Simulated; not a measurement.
BaTiO3: the effect of Hubbard term

Crystal: BaTiO3.

```xyz
5
Lattice="3.9998 0.0000 0.0000 0.0000 3.9998 0.0000 0.0000 0.0000 4.0180" Properties=species:S:1:pos:R:3 pbc="T T T"
Ba    3.9821    3.9624    0.0141
Ti    2.0100    1.9676    1.8835
O     1.9168    2.0572    0.0257
O     2.0108    0.0132    2.0467
O     0.0798    1.9992    2.1695
```

The cell isn't the ideal one: all atoms moved at random, sigma 0.05 Å a component.

Alike in all runs:

| Item | Value |
| --- | --- |
| Program | unnamed code |
| Task | band structure |
| Functional | LDA |
| Potentials or basis | built-in PAW |
| Cutoff | 420 eV (not typed: the program's choice for these potentials) |
| k mesh | 7 × 7 × 7 |
| Occupations | fermi-dirac, width 0.05 eV |
| Spin | no spin polarisation |
| Path | [["G", "X", "M", "G", "Z", "R", "A", "Z"], ["X", "R"], ["M", "A"]] |
| Points for each segment of the path | 14 |
| Hubbard projectors | ortho-atomic (the default) |
| Double counting | fll (the default) |

```csv
Hubbard term,gap on the mesh (eV),pressure (GPa),largest force (eV/Å)
none,1.93,-7.9,1.41
Ti d U = 1 eV,2.03,-7.6,1.36
Ti d U = 2 eV,2.13,-7.3,1.31
Ti d U = 3 eV,?,?,?
Ti d U = 4 eV,2.38,-6.6,1.22
Ti d U = 5 eV,2.51,-6.2,1.23
Ti d U = 6 eV,2.67,-5.7,1.25
Ti d U = 8 eV,3.02,-4.8,1.29
```

What does the run with Hubbard term Ti d U = 3 eV give?

gap on the mesh 2.25 eV; pressure -6.9 GPa; largest force 1.26 eV/Å.

Worked out: A parabola through the other rows of the gap on the mesh, of slope 0.123 eV per eV there, gives 2.25 eV, against the run's 2.25. A parabola through the other rows of the pressure, of slope 0.358 GPa per eV there, gives -7.0 GPa, against the run's -6.9. A parabola through the other rows of the largest force, of slope -0.0301 eV/Å per eV there, gives 1.26 eV/Å, against the run's 1.26.

Caveats: the k mesh misses the band edges, so the gap on the mesh is wider than the one along the path; spin-orbit coupling is left out, which moves the levels of the heavy elements; the PAW data sets come from PBE, with cores solved anew for the run's functional, which leaves a small shift of forces and pressure; forces of over 1 eV/Å show positions far from the minimum, so gaps and moduli don't describe the material at rest.

Wall-clock times with 5 atoms in the input: LDA band structure, 35 s; LDA+U band structure (7 runs), 34 to 40 s each. They ran on 2 threads of Arm Neoverse V2. Launch command: `dft run input.yaml --threads 2 --pin off --max-ram 5632MiB --backend cpu --events-out ev --progress --plain --runs-dir out`. The times give a sense of scale, and aren't a controlled comparison. The hosts were shared with other jobs. The program was a development build.
